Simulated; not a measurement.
# SrPb2N2: energies, forces and stress near the listed structure

A set of self-consistent runs on SrPb2N2 under swapped elements, distortions that keep the symmetry, other functionals, to map its energy surface near the listed cell.

Program: an electronic-structure code. Level of theory: DFT PBE, scalar-relativistic, plane waves, PAW. These are calculated values, not measurements.

1 further run of the same task is left out (it didn't finish).

## Step 1: The structure to begin with

The structure is trigonal, space group P-3m1 (No. 164). The conventional cell has a = 3.582 Å, b = 3.582 Å, c = 9.485 Å, α = 90.00°, β = 90.00°, γ = 120.00°. Sr (site symmetry -3m) is surrounded by 6 N at 2.64 Å. Pb (site symmetry 3m) is surrounded by 3 N at 2.43 Å. Around N (site symmetry 3m) lie 3 Pb at 2.43 Å and 3 Sr at 2.64 Å.

Coordinates:

```
Sr Pb N
1.0
     3.58243    0.00000    0.00000
    -1.79121    3.10247    0.00000
     0.00000    0.00000    9.48496
Sr Pb N
1 2 2
Direct
  0.00000 0.00000 0.50000
  0.66667 0.33333 0.19386
  0.33333 0.66667 0.80614
  0.66667 0.33333 0.67233
  0.33333 0.66667 0.32767
```

The structure comes from the Materials Project (structure only).

## Step 2: Reference: the cell as listed

File input.yaml:

```yaml
crystal:
  lattice:
    - [3.5824279516, 0.0, 0.0]
    - [-1.7912139758, 3.1024736133, 0.0]
    - [0.0, 0.0, 9.4849625017]
  atoms:
    - { symbol: Sr, position: [0.0, 0.0, 0.5] }
    - { symbol: Pb, position: [0.66666667, 0.33333333, 0.19386487] }
    - { symbol: Pb, position: [0.33333333, 0.66666667, 0.80613513] }
    - { symbol: "N", position: [0.66666667, 0.33333333, 0.67232873] }
    - { symbol: "N", position: [0.33333333, 0.66666667, 0.32767127] }
basis:
  ecutwfc: 420
kpoints:
  mp_grid: { grid: [12, 12, 4] }
hamiltonian:
  xc: pbe
scf:
  occupations: { method: gaussian, width: 0.01 }
output:
  forces: true
  stress: true
  eigenvalues: true
  populations: true
  write_density: true
  write_potential: true
  elf: true
  volumetric_format: npy
```

Started as:

```sh
$ dft run input.yaml --threads 1 --pin off --max-ram 1331MiB --backend cpu --events-out ev --progress --plain --runs-dir out
```

Standard output (excerpt; [...] marks lines left out):

```text
Warning: RAYON_NUM_THREADS=1 ignored (pool sized by the plan → 1); use --threads N
[...]
Pseudopotentials: kind: paw
Pseudopotential: Sr, paw, valence charge 10, recommended cutoff 420 eV (normal), Sr.paw
Pseudopotential: Pb, paw, valence charge 14, recommended cutoff 420 eV (normal), Pb.paw
Pseudopotential: N, paw, valence charge 5, recommended cutoff 420 eV (normal), N.paw
Functional definition: PBE
[...]
Crystal: 5 atoms, lattice volume = 105.420 Å³
Basis set: ecut = 420 eV, 2017 PW (Γ), exchange–correlation on 48×48×128 points (8 copies of the dense FFT grid, shifted against one another)
Bands: 29, of which v1, the nominal top of the filled ones, is band 24 counted from 1 (23 counted from 0)
Symmetry: 12 space group operations
Space group: P-3m1 (ITA 164), of the structure as read, at distance tolerance 4.7e-5 Å
k-points: 69 of 576
[...]
SCF iter   1: F=—  HF=-28125.553696 eV  |F-HF|=—  |Δ(HF+E_count)|=         —  Δρ=2.81e-3  dr2=6.10e-2  ethr=1.77e-3  ⟨swp⟩=9.9  Hψ=12154  notcnv=0
[...]
SCF iter   7: F=-28125.543357 eV  HF=-28125.543357 eV  |F-HF|=3.09e-8  |Δ(HF+E_count)|=   6.63e-7  Δρ=5.18e-6  dr2=3.47e-8  ethr=2.08e-10  ⟨swp⟩=16.9  Hψ=18693  notcnv=0
[...]
SCF converged after 7 iterations
Free energy (F): -28125.543357 eV
[...]
E sigma→0 (E₀):  -28125.543357 eV
Fermi energy:    9.744988 eV
[...]
--- Forces (eV/Å), atoms counted from 1 ---
  atom   1  Sr    -0.00000000    -0.00000000     0.00000000
  atom   2  Pb    -0.00000000    -0.00000000    -0.19318073
  atom   3  Pb     0.00000000     0.00000000     0.19318073
  atom   4  N     -0.00000000    -0.00000000    -0.16916924
  atom   5  N      0.00000000     0.00000000     0.16916924
[...]
--- Stress (GPa, compression-positive) ---
        1.695225      -0.000000       0.000000
       -0.000000       1.695225       0.000000
        0.000000       0.000000       1.161589
  P = ⅓ Tr σ = 1.5173 GPa (15.173 kbar)
--- Band table (eV; the first three rows and the last of 69) ---
[...]
--- Löwdin populations: 5 sites ---
  site symbol       q [e]
     0     Sr      8.3391
     1     Pb     13.5488
     2     Pb     13.5488
     3      N      6.0851
     4      N      6.0851
  spilling = 0.008192 (of n_electrons = 48.000000)
```

It took 32 s on 1 thread of an Arm CPU, shared host; peak memory 0.43 GiB.

Per atom:

```
atom  Löwdin electrons
 Sr1              8.34
 Pb2             13.55
 Pb3             13.55
  N4              6.09
  N5              6.09
```

The Löwdin counts miss 0.39 of the 48 electrons, which the atomic orbitals do not span, so they are no charges.

Density in a lattice plane of the grid's cell (edges 3.58 and 9.48 Å, at 0.333 of the third edge), which holds Pb and N.

Ten even steps from '0' (0.03 e/Å³) to '9' (9.08 e/Å³):
```
0000000000
0000000000
0000000000
0000000000
0000000000
0000013320
0000013320
0000001100
0000000000
0000000000
0000000000
0000000000
0000000000
0000000000
0000013420
0000038951
0000025530
0000001100
0000000000
0000000000
```
Columns run along the first of these edges and rows up along the second, over one cell in 10 and 20 even steps from the bottom left corner. Atoms in the plane (fractional): Pb at (0.67, 0.19), N at (0.67, 0.67).

ELF in the same plane.

Values, 12 rows by 6 columns:
```
0.38 0.52 0.38 0.08 0.03 0.09
0.35 0.46 0.35 0.15 0.12 0.15
0.21 0.27 0.21 0.63 0.78 0.62
0.42 0.09 0.42 0.81 0.04 0.81
0.08 0.11 0.08 0.66 0.85 0.66
0.30 0.64 0.29 0.05 0.17 0.05
0.08 0.10 0.08 0.05 0.05 0.05
0.42 0.59 0.42 0.19 0.21 0.19
0.21 0.32 0.21 0.36 0.15 0.36
0.35 0.10 0.35 0.28 0.01 0.28
0.38 0.06 0.38 0.49 0.46 0.49
0.06 0.07 0.06 0.15 0.27 0.15
```
Columns run along the first of these edges and rows up along the second, over one cell in 6 and 12 even steps from the bottom left corner. Atoms in the plane (fractional): Pb at (0.67, 0.19), N at (0.67, 0.67).

Both are smooth fields of the valence electrons: close to the nuclei they are not physical.

Maxima of ELF outside the ion cores: 0.86 beside N, off the lines to its neighbours, 0.7 Å from N; 0.56 beside Pb, off the lines to its neighbours, 1.4 Å from Pb.

## Step 3: Another functional, on a distorted cell: r2SCAN

The change: strain xx, yy, zz, yz, xz, xy = -2.5, -2.5, -2.5, +0.0, +0.0, +0.0 %.

File input.yaml:

```yaml
crystal:
  lattice:
    - [3.4913626331, 0.0, 0.0]
    - [-1.7456813165, 3.0236087341, 0.0]
    - [0.0, 0.0, 9.2438547549]
  atoms:
    - { symbol: Sr, position: [0.0, 0.0, 0.5] }
    - { symbol: Pb, position: [0.6666666667, 0.3333333333, 0.19386487] }
    - { symbol: Pb, position: [0.3333333333, 0.6666666667, 0.80613513] }
    - { symbol: "N", position: [0.6666666667, 0.3333333333, 0.67232873] }
    - { symbol: "N", position: [0.3333333333, 0.6666666667, 0.32767127] }
basis:
  ecutwfc: 500
kpoints:
  mp_grid: { grid: [12, 12, 4] }
hamiltonian:
  xc: r2scan
scf:
  occupations: { method: gaussian, width: 0.05 }
output:
  forces: true
  stress: true
  eigenvalues: true
```

Started as:

```sh
$ dft run input.yaml --threads 1 --pin off --max-ram 1331MiB --backend cpu --events-out ev --progress --plain --runs-dir out
```

Standard output (excerpt; [...] marks lines left out):

```text
Warning: RAYON_NUM_THREADS=1 ignored (pool sized by the plan → 1); use --threads N
[...]
Pseudopotentials: kind: paw
Pseudopotential: Sr, paw, valence charge 10, recommended cutoff 500 eV (meta_gga), Sr.paw
Pseudopotential: Pb, paw, valence charge 14, recommended cutoff 500 eV (meta_gga), Pb.paw
Pseudopotential: N, paw, valence charge 5, recommended cutoff 500 eV (meta_gga), N.paw
Functional definition: r2SCAN
[...]
Crystal: 5 atoms, lattice volume = 97.583 Å³
Basis set: ecut = 500 eV, 2481 PW (Γ), exchange–correlation on 108×108×288 points (64 copies of the dense FFT grid, shifted against one another)
Bands: 29, of which v1, the nominal top of the filled ones, is band 24 counted from 1 (23 counted from 0)
Symmetry: 12 space group operations
Space group: P-3m1 (ITA 164), of the structure as read, at distance tolerance 4.6e-5 Å
k-points: 69 of 576
[...]
SCF iter   1: F=—  HF=-28167.452607 eV  |F-HF|=—  |Δ(HF+E_count)|=         —  Δρ=7.96e-3  dr2=1.16e-1  dr2_τ=1.38e-1  ethr=1.77e-3  ⟨swp⟩=9.8  Hψ=12318  notcnv=0
[...]
SCF iter   7: F=-28167.569625 eV  HF=-28167.569625 eV  |F-HF|=9.13e-10  |Δ(HF+E_count)|=   8.56e-7  Δρ=7.45e-6  dr2=7.38e-8  dr2_τ=4.20e-9  ethr=2.08e-10  ⟨swp⟩=5.8  Hψ=11466  notcnv=0
[...]
SCF converged after 7 iterations
Free energy (F): -28167.569625 eV
[...]
E sigma→0 (E₀):  -28167.569625 eV
Fermi energy:    10.906917 eV
[...]
--- Forces (eV/Å), atoms counted from 1 ---
  atom   1  Sr    -0.00000000     0.00000000     0.00000000
  atom   2  Pb    -0.00000000    -0.00000000    -0.70901747
  atom   3  Pb     0.00000000     0.00000000     0.70901747
  atom   4  N      0.00000000    -0.00000000    -0.20645383
  atom   5  N      0.00000000     0.00000000     0.20645383
[...]
--- Stress (GPa, compression-positive) ---
        6.568136      -0.000000       0.000000
       -0.000000       6.568136       0.000000
        0.000000       0.000000       6.711898
  P = ⅓ Tr σ = 6.6161 GPa (66.161 kbar)
--- Band table (eV; the first three rows and the last of 69) ---
[... band rows left out ...]
[...]
```

Wall time 55 s (1 thread of an Arm CPU, shared host); peak memory 0.7 GiB.

## Step 4: Changed: dispersion d3bjatm

Changes to input.yaml since step 3:

```diff
@@ -17,2 +17,3 @@
   xc: r2scan
+  dispersion: d3bjatm
 scf:
@@ -21,3 +22,3 @@
   forces: true
+  eigenvalues: true
   stress: true
-  eigenvalues: true
```

Started as:

```sh
$ dft run input.yaml --threads 1 --pin off --max-ram 1331MiB --backend cpu --events-out ev --progress --plain --runs-dir out
```

Standard output (excerpt; [...] marks lines left out):

```text
Warning: RAYON_NUM_THREADS=1 ignored (pool sized by the plan → 1); use --threads N
[...]
Pseudopotentials: kind: paw
Pseudopotential: Sr, paw, valence charge 10, recommended cutoff 500 eV (meta_gga), Sr.paw
Pseudopotential: Pb, paw, valence charge 14, recommended cutoff 500 eV (meta_gga), Pb.paw
Pseudopotential: N, paw, valence charge 5, recommended cutoff 500 eV (meta_gga), N.paw
Functional definition: r2SCAN
[...]
Crystal: 5 atoms, lattice volume = 97.583 Å³
Basis set: ecut = 500 eV, 2481 PW (Γ), exchange–correlation on 108×108×288 points (64 copies of the dense FFT grid, shifted against one another)
Bands: 29, of which v1, the nominal top of the filled ones, is band 24 counted from 1 (23 counted from 0)
Symmetry: 12 space group operations
Space group: P-3m1 (ITA 164), of the structure as read, at distance tolerance 4.6e-5 Å
k-points: 69 of 576
[...]
SCF iter   1: F=—  HF=-28168.106509 eV  |F-HF|=—  |Δ(HF+E_count)|=         —  Δρ=7.96e-3  dr2=1.16e-1  dr2_τ=1.38e-1  ethr=1.77e-3  ⟨swp⟩=9.8  Hψ=12318  notcnv=0
[...]
SCF iter   7: F=-28168.223527 eV  HF=-28168.223527 eV  |F-HF|=9.09e-10  |Δ(HF+E_count)|=   8.56e-7  Δρ=7.45e-6  dr2=7.38e-8  dr2_τ=4.20e-9  ethr=2.08e-10  ⟨swp⟩=5.8  Hψ=11466  notcnv=0
[...]
SCF converged after 7 iterations
Free energy (F): -28168.223527 eV
[...]
E sigma→0 (E₀):  -28168.223527 eV
Fermi energy:    10.906917 eV
[...]
--- Forces (eV/Å), atoms counted from 1 ---
  atom   1  Sr     0.00000000    -0.00000000     0.00000000
  atom   2  Pb    -0.00000000    -0.00000000    -0.70511241
  atom   3  Pb     0.00000000     0.00000000     0.70511241
  atom   4  N      0.00000000    -0.00000000    -0.21023183
  atom   5  N      0.00000000     0.00000000     0.21023183
[...]
--- Stress (GPa, compression-positive) ---
        5.616707      -0.000000       0.000000
       -0.000000       5.616707       0.000000
        0.000000       0.000000       5.754452
  P = ⅓ Tr σ = 5.6626 GPa (56.626 kbar)
--- Band table (eV; the first three rows and the last of 69) ---
[... band rows left out ...]
[...]
```

Wall time 55 s (1 thread of an Arm CPU, shared host); peak memory 0.7 GiB.

```
    run     ending                                     energy change  pressure (GPa)  gap (eV)  force (eV/Å)  cycles  time
 step 3  converged                                                 0             6.6      0.92          0.71       7  55 s
variant  converged  -130.8 meV/atom (offset of the dispersion model)             5.7      0.92          0.71       7  55 s
```

Changing the dispersion term moves the energy by -130.8 meV/atom, and the pressure goes from 6.6 to 5.7 GPa. The dispersion term adds attraction between atoms and pulls the pressure down.

## Step 5: A change within the space group

Against the listed cell: strain xx, yy, zz, yz, xz, xy = +6.4, +6.4, +0.4, +0.0, +0.0, +0.0 %; atoms moved by 0.03 Å root mean square, at most 0.04 Å.

File input.yaml:

```yaml
crystal:
  lattice:
    - [3.8105211393, 0.0, 0.0]
    - [-1.9052605696, 3.3000081083, 0.0]
    - [0.0, 0.0, 9.5197723141]
  atoms:
    - { symbol: Sr, position: [0.0, 0.0, 0.5] }
    - { symbol: Pb, position: [0.6666666667, 0.3333333333, 0.1914152152] }
    - { symbol: Pb, position: [0.3333333333, 0.6666666667, 0.8085847848] }
    - { symbol: "N", position: [0.6666666667, 0.3333333333, 0.6679687928] }
    - { symbol: "N", position: [0.3333333333, 0.6666666667, 0.3320312072] }
basis:
  ecutwfc: 420
kpoints:
  mp_grid: { grid: [12, 12, 4] }
hamiltonian:
  xc: pbe
scf:
  occupations: { method: gaussian, width: 0.05 }
output:
  forces: true
  stress: true
  eigenvalues: true
```

Started as:

```sh
$ dft run input.yaml --threads 1 --pin off --max-ram 1331MiB --backend cpu --events-out ev --progress --plain --runs-dir out
```

Standard output (excerpt; [...] marks lines left out):

```text
Warning: RAYON_NUM_THREADS=1 ignored (pool sized by the plan → 1); use --threads N
[...]
Pseudopotentials: kind: paw
Pseudopotential: Sr, paw, valence charge 10, recommended cutoff 420 eV (normal), Sr.paw
Pseudopotential: Pb, paw, valence charge 14, recommended cutoff 420 eV (normal), Pb.paw
Pseudopotential: N, paw, valence charge 5, recommended cutoff 420 eV (normal), N.paw
Functional definition: PBE
[...]
Crystal: 5 atoms, lattice volume = 119.709 Å³
Basis set: ecut = 420 eV, 2323 PW (Γ), exchange–correlation on 54×54×128 points (8 copies of the dense FFT grid, shifted against one another)
Bands: 29, of which v1, the nominal top of the filled ones, is band 24 counted from 1 (23 counted from 0)
Symmetry: 12 space group operations
Space group: P-3m1 (ITA 164), of the structure as read, at distance tolerance 4.9e-5 Å
k-points: 69 of 576
[...]
SCF iter   1: F=—  HF=-28125.211483 eV  |F-HF|=—  |Δ(HF+E_count)|=         —  Δρ=1.46e-3  dr2=1.29e-2  ethr=1.77e-3  ⟨swp⟩=9.0  Hψ=11115  notcnv=0
[...]
SCF iter   8: F=-28125.209417 eV  HF=-28125.209417 eV  |F-HF|=9.82e-9  |Δ(HF+E_count)|=   1.44e-7  Δρ=2.78e-6  dr2=2.02e-8  ethr=2.08e-10  ⟨swp⟩=10.3  Hψ=10218  notcnv=0
[...]
SCF converged after 8 iterations
Free energy (F): -28125.209417 eV
[...]
E sigma→0 (E₀):  -28125.209379 eV
Entropy (-TS):   -0.000075 eV (-0.015 meV/atom)
Fermi energy:    8.029906 eV
[...]
--- Forces (eV/Å), atoms counted from 1 ---
  atom   1  Sr    -0.00000000    -0.00000000     0.00000000
  atom   2  Pb     0.00000000    -0.00000000     0.76873188
  atom   3  Pb    -0.00000000     0.00000000    -0.76873188
  atom   4  N      0.00000000    -0.00000000     0.50758589
  atom   5  N     -0.00000000     0.00000000    -0.50758589
[...]
--- Stress (GPa, compression-positive) ---
       -7.360051       0.000000      -0.000000
        0.000000      -7.360051       0.000000
       -0.000000       0.000000      -4.313612
  P = ⅓ Tr σ = -6.3446 GPa (-63.446 kbar)
--- Band table (eV; the first three rows and the last of 69) ---
[...]
```

It took 26 s on 1 thread of an Arm CPU, shared host; peak memory 0.47 GiB.

## Step 6: One element swapped, cell strained: Sr → Be, first probe

What differs from the listed cell: Be takes all sites of Sr, and lengths are scaled by 0.906 as a first guess of the size; strain xx, yy, zz, yz, xz, xy = -2.0, -2.0, -2.0, +0.0, +0.0, +0.0 %.

File input.yaml:

```yaml
crystal:
  lattice:
    - [3.1801127039, 0.0, 0.0]
    - [-1.590056352, 2.7540583885, 0.0]
    - [0.0, 0.0, 8.419778473]
  atoms:
    - { symbol: Be, position: [0.0, 0.0, 0.5] }
    - { symbol: Pb, position: [0.6666666667, 0.3333333333, 0.19386487] }
    - { symbol: Pb, position: [0.3333333333, 0.6666666667, 0.80613513] }
    - { symbol: "N", position: [0.6666666667, 0.3333333333, 0.67232873] }
    - { symbol: "N", position: [0.3333333333, 0.6666666667, 0.32767127] }
basis:
  ecutwfc: 420
kpoints:
  mp_grid: { grid: [6, 6, 2] }
hamiltonian:
  xc: pbe
scf:
  occupations: { method: gaussian, width: 0.1 }
output:
  forces: true
  stress: true
  eigenvalues: true
```

Started as:

```sh
$ dft run input.yaml --threads 1 --pin off --max-ram 1331MiB --backend cpu --events-out ev --progress --plain --runs-dir out
```

Standard output (excerpt; [...] marks lines left out):

```text
[...]
SCF converged after 7 iterations
Free energy (F): -24668.817256 eV
[...]
E sigma→0 (E₀):  -24668.817256 eV
Entropy (-TS):   -0.000000 eV (-0.000 meV/atom)
Fermi energy:    11.980614 eV
[...]
--- Forces (eV/Å), atoms counted from 1 ---
  atom   1  Be    -0.00000000     0.00000000     0.00000000
  atom   2  Pb    -0.00000000     0.00000000    -3.08473742
  atom   3  Pb     0.00000000    -0.00000000     3.08473742
  atom   4  N     -0.00000000    -0.00000000    -5.15289900
  atom   5  N      0.00000000     0.00000000     5.15289900
[...]
--- Stress (GPa, compression-positive) ---
       24.578602      -0.000000       0.000000
        0.000000      24.578602      -0.000000
        0.000000      -0.000000      10.321584
  P = ⅓ Tr σ = 19.8263 GPa (198.263 kbar)
--- Band table (eV; the first three rows and the last of 14) ---
  k-point 0: bands = ["-5.6648", "-5.6272", "-5.1896", "-5.1896", "-5.1803", "-5.1803", "-4.6761", "-4.6761", "-4.6427", "-4.6427", "-4.5718", "-4.2311", "2.4634", "4.7671", "7.6645", "10.4468", "10.4468", "10.4773", "10.4773", "11.1083", "12.9217", "15.1313", "17.4039", "18.6041", "18.6041"]
[...]
```

Run time: 3.5 s. Hardware: 1 thread of an Arm CPU, shared host; peak memory 0.33 GiB.

## Step 7: One element swapped, cell strained: Sr → Be

Changes to input.yaml since step 6:

```diff
@@ -14,3 +14,3 @@
 kpoints:
-  mp_grid: { grid: [6, 6, 2] }
+  mp_grid: { grid: [12, 12, 4] }
 hamiltonian:
@@ -18,3 +18,3 @@
 scf:
-  occupations: { method: gaussian, width: 0.1 }
+  occupations: { method: gaussian, width: 0.02 }
 output:
```

Started as:

```sh
$ dft run input.yaml --threads 1 --pin off --max-ram 1331MiB --backend cpu --events-out ev --progress --plain --runs-dir out
```

Standard output (excerpt; [...] marks lines left out):

```text
Warning: RAYON_NUM_THREADS=1 ignored (pool sized by the plan → 1); use --threads N
[...]
Pseudopotentials: kind: paw
Pseudopotential: Be, paw, valence charge 2, recommended cutoff 420 eV (normal), Be.paw
Pseudopotential: Pb, paw, valence charge 14, recommended cutoff 420 eV (normal), Pb.paw
Pseudopotential: N, paw, valence charge 5, recommended cutoff 420 eV (normal), N.paw
Functional definition: PBE
[...]
Crystal: 5 atoms, lattice volume = 73.742 Å³
Basis set: ecut = 420 eV, 1445 PW (Γ), exchange–correlation on 48×48×120 points (8 copies of the dense FFT grid, shifted against one another)
Bands: 25, of which v1, the nominal top of the filled ones, is band 20 counted from 1 (19 counted from 0)
Symmetry: 12 space group operations
Space group: P-3m1 (ITA 164), of the structure as read, at distance tolerance 4.2e-5 Å
k-points: 69 of 576
[...]
SCF iter   1: F=—  HF=-24668.839916 eV  |F-HF|=—  |Δ(HF+E_count)|=         —  Δρ=4.59e-3  dr2=9.10e-2  ethr=1.77e-3  ⟨swp⟩=9.0  Hψ=10301  notcnv=0
[...]
SCF iter   7: F=-24668.824346 eV  HF=-24668.824346 eV  |F-HF|=3.91e-9  |Δ(HF+E_count)|=   4.57e-8  Δρ=3.31e-6  dr2=8.75e-9  ethr=2.50e-10  ⟨swp⟩=7.2  Hψ=8074  notcnv=0
[...]
SCF converged after 7 iterations
Free energy (F): -24668.824346 eV
[...]
E sigma→0 (E₀):  -24668.824346 eV
Fermi energy:    12.008489 eV
[...]
--- Forces (eV/Å), atoms counted from 1 ---
  atom   1  Be    -0.00000000    -0.00000000     0.00000000
  atom   2  Pb    -0.00000000     0.00000000    -3.07999896
  atom   3  Pb     0.00000000    -0.00000000     3.07999896
  atom   4  N     -0.00000000    -0.00000000    -5.16746658
  atom   5  N      0.00000000     0.00000000     5.16746658
[...]
--- Stress (GPa, compression-positive) ---
       24.501022      -0.000000       0.000000
        0.000000      24.501022      -0.000000
        0.000000       0.000000      10.593180
  P = ⅓ Tr σ = 19.8651 GPa (198.651 kbar)
--- Band table (eV; the first three rows and the last of 69) ---
[... band rows left out ...]
[...]
```

Wall time 14 s (1 thread of an Arm CPU, shared host); peak memory 0.4 GiB.

## Step 8: Results

```
step                                             case  energy (meV/atom)  pressure (GPa)  largest force (eV/Å)  gap on the mesh (eV)
                                          listed cell                  0             1.5                  0.19                  0.37
   3  another functional, on a distorted cell: r2SCAN                n/a             6.6                  0.71                  0.92
   5                  a change within the space group              +66.8            -6.3                  0.77                  0.10
   7      one element swapped, cell strained: Sr → Be                n/a            19.9                  5.17                  0.65
```

Energies are counted from the listed cell, with the smearing taken to zero. Other atoms or functionals have another zero of energy (n/a). 

**Reading.** The listed cell carries 1.5 GPa and forces up to 0.19 eV/Å at this level, so it is not this functional's equilibrium. The comparable points lie above the listed cell. Spin-orbit coupling is left out, which matters for the bands of Pb.

These are semilocal Kohn-Sham gaps, which aren't the measured quantity. Such gaps usually fall short of the measured ones; spin-orbit coupling, left out here, narrows gaps with Pb, so the two errors partly cancel.
